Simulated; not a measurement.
# TiSi2: response to strain

TiSi2 is deformed so: zz strain of -2 %. What stress and forces result, by LAPW, PAW and all-electron datasets made for the crystal?

Computed with an electronic-structure code (DFT PBE, scalar-relativistic, unless a step's input says otherwise).

### Step 1. The starting structure

It takes space group Fddd (No. 70, orthorhombic). Conventional cell: a = 4.773 Å, b = 8.236 Å, c = 8.523 Å, α = 90.00°, β = 90.00°, γ = 90.00°. Ti (site symmetry 222) has 10 Si at 2.54 to 2.75 Å as nearest neighbours. Around Si (site symmetry 2) lie 5 Ti at 2.54 to 2.75 Å and 5 Si at 2.54 to 2.75 Å.

Structure file:

```cif
data_structure
_symmetry_space_group_name_H-M 'P 1'
_symmetry_Int_Tables_number 1
_cell_length_a 5.9261
_cell_length_b 4.8842
_cell_length_c 4.7595
_cell_angle_alpha 75.818
_cell_angle_beta 53.042
_cell_angle_gamma 51.140
_cell_volume 83.76
loop_
_atom_site_label
_atom_site_type_symbol
_atom_site_fract_x
_atom_site_fract_y
_atom_site_fract_z
_atom_site_occupancy
Ti1 Ti 0.75000 0.75000 0.75000 1
Ti2 Ti 0.50000 0.50000 0.50000 1
Si1 Si 0.08300 0.41700 0.08300 1
Si2 Si 0.41700 0.08300 0.41700 1
Si3 Si 0.16700 0.83300 0.16700 1
Si4 Si 0.83300 0.16700 0.83300 1
```

Atoms are numbered in the order of the input: Ti1, Ti2, Si3, Si4, Si5, Si6.

### Step 2. The deformed structure

Space group Fddd before, Fddd after.

### Step 3. Full-potential LAPW

File input.yaml:

```yaml
crystal:
  lattice:
    - [0.0, 4.118, 4.17627]
    - [2.3865, 0.0, 4.17627]
    - [2.3865, 4.118, 0.0]
  atoms:
    - { symbol: Ti, position: [0.75, 0.75, 0.75] }
    - { symbol: Ti, position: [0.5, 0.5, 0.5] }
    - { symbol: Si, position: [0.083, 0.417, 0.083] }
    - { symbol: Si, position: [0.417, 0.083, 0.417] }
    - { symbol: Si, position: [0.167, 0.833, 0.167] }
    - { symbol: Si, position: [0.833, 0.167, 0.833] }
kpoints:
  mp_grid: { grid: [8, 8, 8] }
  band_path:
    path:
      - [0.0, 0.0, 0.0]
      - [0.5, 0.0, 0.5]
      - [1.0, 0.5, 0.5]
      - [0.5, 0.5, 0.0]
      - [0.0, 0.0, 0.0]
      - [0.0, 0.4156001937, 0.4156001937]
      - [1.0, 0.5843998063, 0.5843998063]
      - [1.0, 0.5, 0.5]
      - [0.5, 0.0, 0.5]
    npoints: 5
scf:
  occupations: { method: fermi_dirac, width: 0.08 }
hamiltonian:
  xc: pbe
  pseudopotentials: { kind: all_electron, lapw: { basis_error: 0.0005 } }
output:
  forces: true
  stress: true
  eigenvalues: true
```

On the command line:

```sh
$ dft run input.yaml --threads 2 --pin off --max-ram 6144MiB --backend cpu --events-out ev --progress --plain --runs-dir out
```

What it wrote (excerpt; [...] marks lines left out):

```text
LAPW: plane waves up to 8.417 Å⁻¹, error target 5.0e-4 eV per atom; small_component_spin mean_spin; Si in spheres of 1.135 Å, 12 of its electrons in bands, Dirac shells []; Ti in spheres of 1.365 Å, 12 of its electrons in bands, Dirac shells []
[...]
Pseudopotentials: kind: all_electron
Pseudopotential: Ti, LAPW, valence charge 12, Koelling and Harmon's equation, gaussian nucleus
Pseudopotential: Si, LAPW, valence charge 12, Koelling and Harmon's equation, gaussian nucleus
Functional definition: PBE
[...]
Crystal: 6 atoms, lattice volume = 82.085 Å³
Basis set: ecut = 269.92990599290727 eV, 815 PW (Γ), FFT grids on a1−a2, a2, a3, exchange–correlation at level 2
Bands: 44, of which v1, the nominal top of the filled ones, is band 36 counted from 1 (35 counted from 0)
Symmetry: 8 space group operations
Space group: Fddd (ITA 70), of the structure as read, at distance tolerance 4.3e-5 Å
k-points: 95 of 512
[...]
SCF iter   1: F=—  HF=-78039.485258 eV  |F-HF|=—  |Δ(HF+E_count)|=         —  Δρ=2.89e-2  dr2=8.28e-1  ethr=1.15e-3  ⟨swp⟩=2.0  Hψ=28518  notcnv=0
[...]
the basis was enlarged: its passes take 998.6 KiB over the memory plan, 2 of 2 planned eigensolver slots
[...]
SCF iter   9: F=-78039.022528 eV  HF=-78039.022528 eV  |F-HF|=3.55e-9  |Δ(HF+E_count)|=   5.01e-8  Δρ=2.01e-6  dr2=3.25e-9  ethr=1.72e-10  ⟨swp⟩=2.3  Hψ=11792  notcnv=0
[...]
NSCF: frozen V_eff on 41 k-points
SCF converged after 9 iterations
Free energy (F): -78039.022528 eV
[...]
E sigma→0 (E₀):  -78039.001453 eV
Entropy (-TS):   -0.042151 eV (-7.025 meV/atom)
Fermi energy:    14.325808 eV
[...]
--- Forces (eV/Å), atoms counted from 1 ---
  atom   1  Ti     0.00000000     0.00000000     0.00000000
  atom   2  Ti    -0.00000000     0.00000000     0.00000000
  atom   3  Si     0.00000000     0.18029588     0.00000000
  atom   4  Si     0.00000000    -0.18029588     0.00000000
  atom   5  Si     0.00000000    -0.18029588    -0.00000000
  atom   6  Si     0.00000000     0.18029588     0.00000000
[...]
--- Stress (GPa, compression-positive) ---
        4.721610       0.000000       0.000000
        0.000000       2.425432       0.000000
        0.000000       0.000000      11.553094
  P = ⅓ Tr σ = 6.2334 GPa (62.334 kbar)
--- Band table (eV; the first three rows and the last of 95) ---
[...]
```

It took 25 s on 2 threads of Intel Xeon 6975P-C (Granite Rapids), shared host; peak memory 0.92 GiB.

Read from it: pressure 6.23 GPa; no gap; largest force 0.180 eV/Å.

### Step 4. PAW with frozen cores

File input.yaml:

```yaml
crystal:
  lattice:
    - [0.0, 4.118, 4.17627]
    - [2.3865, 0.0, 4.17627]
    - [2.3865, 4.118, 0.0]
  atoms:
    - { symbol: Ti, position: [0.75, 0.75, 0.75] }
    - { symbol: Ti, position: [0.5, 0.5, 0.5] }
    - { symbol: Si, position: [0.083, 0.417, 0.083] }
    - { symbol: Si, position: [0.417, 0.083, 0.417] }
    - { symbol: Si, position: [0.167, 0.833, 0.167] }
    - { symbol: Si, position: [0.833, 0.167, 0.833] }
kpoints:
  mp_grid: { grid: [8, 8, 8] }
scf:
  occupations: { method: fermi_dirac, width: 0.08 }
hamiltonian:
  xc: pbe
  pseudopotentials: { kind: paw }
output:
  forces: true
  stress: true
  eigenvalues: true
  efg: { contact_densities: true }
```

On the command line:

```sh
$ dft run input.yaml --threads 2 --pin off --max-ram 6144MiB --backend cpu --events-out ev --progress --plain --runs-dir out
```

What it wrote:

```text
Engine: dft
Pseudopotentials: kind: paw
Pseudopotential: Ti, paw, valence charge 12, recommended cutoff 420 eV (normal)
Pseudopotential: Si, paw, valence charge 4, recommended cutoff 420 eV (normal)
[... 1 set-up line as earlier in the session ...]
  parameter kappa = 0.804
  parameter beta = 0.06672455060314922
  exchange = pbe_x(kappa = kappa, mu = beta*pi^2/3)
  correlation = pbe_c(beta = beta)
Crystal: 6 atoms, lattice volume = 82.085 Å³
Basis set: ecut = 420 eV, 1571 PW (Γ), exchange–correlation on 80×72×64 points (8 copies of the dense FFT grid, shifted against one another)
Bands: 26, of which v1, the nominal top of the filled ones, is band 20 counted from 1 (19 counted from 0)
[... 2 set-up lines as earlier in the session ...]
k-points: 95 of 512
Non-local potential: Ti, projectors of the file, l = 0: 3, l = 1: 2, l = 2: 3, l = 3: 1
Non-local potential: Si, projectors of the file, l = 0: 2, l = 1: 2, l = 2: 2
PAW form: soft (Blöchl's): semilocal exchange-correlation on the pseudo side does not see the compensation charge
PAW one-centre angular grid: Ti, 590 points (default); XC on 64 Gauss nodes
PAW one-centre angular grid: Si, 110 points (default); XC on 64 Gauss nodes
Initial density: superposition of atomic densities (neutral atoms: chi_scale 0, normalization atom), corrected by the library's trained network
Initial wavefunctions: pseudopotential atomic-orbital guess
Functional: x = pbe(κ = 0.804, μ = 0.2195149727645171), c = pbe(β = 0.06672455060314922)
SCF iter   1: F=—  HF=-7545.861538 eV  |F-HF|=—  |Δ(HF+E_count)|=         —  Δρ=4.08e-3  dr2=1.93e-2  ethr=1.77e-3  ⟨swp⟩=6.2  Hψ=12348  notcnv=0  defer=3
preconditioner: auto → Kerker (q_TF=auto, 2.420 Å⁻¹)  [metal: Δε(μ)=0.009 eV  Ē_g=6.501 eV  σ=0.080 eV  W_gap=0.03  n_scr=16 (ndim 8)  ℏωp=20.1 eV  f_vac=0.000  D(μ)=2.03/eV (n_scr^D=12)]
SCF iter   2: F=—  HF=-7545.859488 eV  |F-HF|=—  |Δ(HF+E_count)|=   2.05e-3  Δρ=2.00e-3  dr2=4.04e-3  ethr=4.82e-5  ⟨swp⟩=1.2  Hψ=3255  notcnv=0
SCF iter   3: F=—  HF=-7545.859114 eV  |F-HF|=—  |Δ(HF+E_count)|=   3.74e-4  Δρ=5.43e-4  dr2=3.21e-4  ethr=1.01e-5  ⟨swp⟩=2.7  Hψ=3559  notcnv=0
SCF iter   4: F=—  HF=-7545.859059 eV  |F-HF|=—  |Δ(HF+E_count)|=   5.54e-5  Δρ=9.25e-5  dr2=6.43e-6  ethr=8.02e-7  ⟨swp⟩=2.0  Hψ=3412  notcnv=0
SCF iter   5: F=—  HF=-7545.859060 eV  |F-HF|=—  |Δ(HF+E_count)|=   1.69e-6  Δρ=1.68e-5  dr2=1.43e-7  ethr=1.61e-8  ⟨swp⟩=2.1  Hψ=3522  notcnv=0
SCF iter   6: F=-7545.859060 eV  HF=-7545.859060 eV  |F-HF|=4.33e-9  |Δ(HF+E_count)|=   2.89e-8  Δρ=2.44e-6  dr2=5.88e-9  ethr=2.50e-10  ⟨swp⟩=5.3  Hψ=9452  notcnv=0
SCF 1 converged in 6 iterations: F = -7545.859060 eV  dr2 = 5.88e-9
SCF converged after 6 iterations
Free energy (F): -7545.859060 eV
Harris-Foulkes:  -7545.859060 eV  (|F-HF|=4.33e-9)
Internal energy: -7545.816900 eV  (E = F + TS)
E sigma→0 (E₀):  -7545.837980 eV
Entropy (-TS):   -0.042161 eV (-7.027 meV/atom)
Fermi energy:    12.946468 eV
--- Per-component energies (eV) ---
  E_band       = -200.615852
  E_kinetic    = 723.711460
  E_local      = -2010.076226  (includes V_loc(G=0)·N_el)
  E_nonlocal   = 117.737412
  E_hartree    = 882.134036
  E_xc         = -425.044435
  E_vxc        = -443.576821  (∫ρ·V_xc dr)
  E_paw        = -4146.672322  (= ΣΔE_a)
  E_vpaw       = -352.676202  (= ΣTr[D̂ρ^β])
  E_aug_tail   = 0.000240  (compensation charges beyond the density's cutoff)
  E_ewald      = -2687.607065
  E_smearing   = -0.042161  (= −TS)
  E_closure    = -0.000000  (closes the sum)
  Σ components = -7545.859060   (vs F -7545.859060, Δ=0.00e0)
--- Forces (eV/Å), atoms counted from 1 ---
  atom   1  Ti     0.00000000     0.00000000     0.00000000
  atom   2  Ti    -0.00000000     0.00000000     0.00000000
  atom   3  Si     0.00000000     0.18029842     0.00000000
  atom   4  Si     0.00000000    -0.18029842     0.00000000
  atom   5  Si     0.00000000    -0.18029842     0.00000000
  atom   6  Si     0.00000000     0.18029842     0.00000000
  max |Σ_I F_I| component: 0.00e0 eV/Å
--- Stress (GPa, compression-positive) ---
        4.722206       0.000000       0.000000
        0.000000       2.441117       0.000000
        0.000000       0.000000      11.563130
  P = ⅓ Tr σ = 6.2422 GPa (62.422 kbar)
--- PAW observables at the nuclei: V_zz in 10²¹ V/m², potentials from the cell's mean, atoms counted from 1 ---
  atom   1  Ti V_zz =    -1.859298   η = 0.8564   by run symmetry: allowed
            electrostatic potential = -2532.338322 V   contact ρ = 56782.441981 e/Å³
  atom   2  Ti V_zz =    -1.859298   η = 0.8564   by run symmetry: allowed
            electrostatic potential = -2532.338322 V   contact ρ = 56782.441981 e/Å³
  atom   3  Si V_zz =    -3.774529   η = 0.1631   by run symmetry: allowed
            electrostatic potential = -1365.102806 V   contact ρ = 12812.694998 e/Å³
  atom   4  Si V_zz =    -3.774529   η = 0.1631   by run symmetry: allowed
            electrostatic potential = -1365.102806 V   contact ρ = 12812.694998 e/Å³
  atom   5  Si V_zz =    -3.774529   η = 0.1631   by run symmetry: allowed
            electrostatic potential = -1365.102806 V   contact ρ = 12812.694998 e/Å³
  atom   6  Si V_zz =    -3.774529   η = 0.1631   by run symmetry: allowed
            electrostatic potential = -1365.102806 V   contact ρ = 12812.694998 e/Å³
--- Band table (eV; the first three rows and the last of 95) ---
  k-point 0: bands = ["-43.1892", "-43.1567", "-19.5901", "-19.5868", "-19.5088", "-19.4917", "-19.4583", "-19.4535", "0.2453", "6.1884", "7.1122", "7.5541", "8.0775", "9.0751", "9.0967", "10.4703", "10.7450", "10.8971", "11.1471", "11.3704", "11.9988", "15.0828", "16.1398", "16.3970", "16.4886", "16.5486"]
  k-point 1: bands = ["-43.1883", "-43.1576", "-19.5909", "-19.5850", "-19.5122", "-19.4915", "-19.4588", "-19.4534", "0.4129", "5.9667", "6.4930", "7.3691", "8.3494", "9.1440", "9.4586", "10.2742", "10.6757", "10.8831", "11.4472", "11.7278", "11.9784", "14.9091", "16.0182", "16.1161", "16.3606", "16.5406"]
  k-point 2: bands = ["-43.1856", "-43.1600", "-19.5951", "-19.5782", "-19.5223", "-19.4894", "-19.4620", "-19.4511", "0.9002", "5.3574", "5.5482", "7.2871", "8.1654", "8.9735", "9.9010", "10.1849", "11.1307", "11.4863", "11.7017", "11.8757", "12.5987", "14.4470", "15.6845", "15.8010", "15.9749", "16.0406"]
  k-point 94: bands = ["-43.1727", "-43.1727", "-19.5616", "-19.5616", "-19.5279", "-19.5279", "-19.4622", "-19.4622", "2.2634", "2.2634", "7.8961", "7.8961", "7.9329", "7.9329", "9.9664", "9.9664", "11.2719", "11.2719", "11.8861", "11.8861", "13.9530", "13.9530", "16.2356", "16.2356", "16.4779", "16.4779"]
```

Run time: 3.6 s. Hardware: 2 threads of Intel Xeon 6975P-C (Granite Rapids), shared host; peak memory 0.55 GiB.

In short: pressure 6.24 GPa; no gap; largest force 0.180 eV/Å; Vzz Ti1 -1.86 (η = 0.86), Si3 -3.77 (η = 0.16) (10²¹ V/m²).

(Part 1 of 2 ends here.)
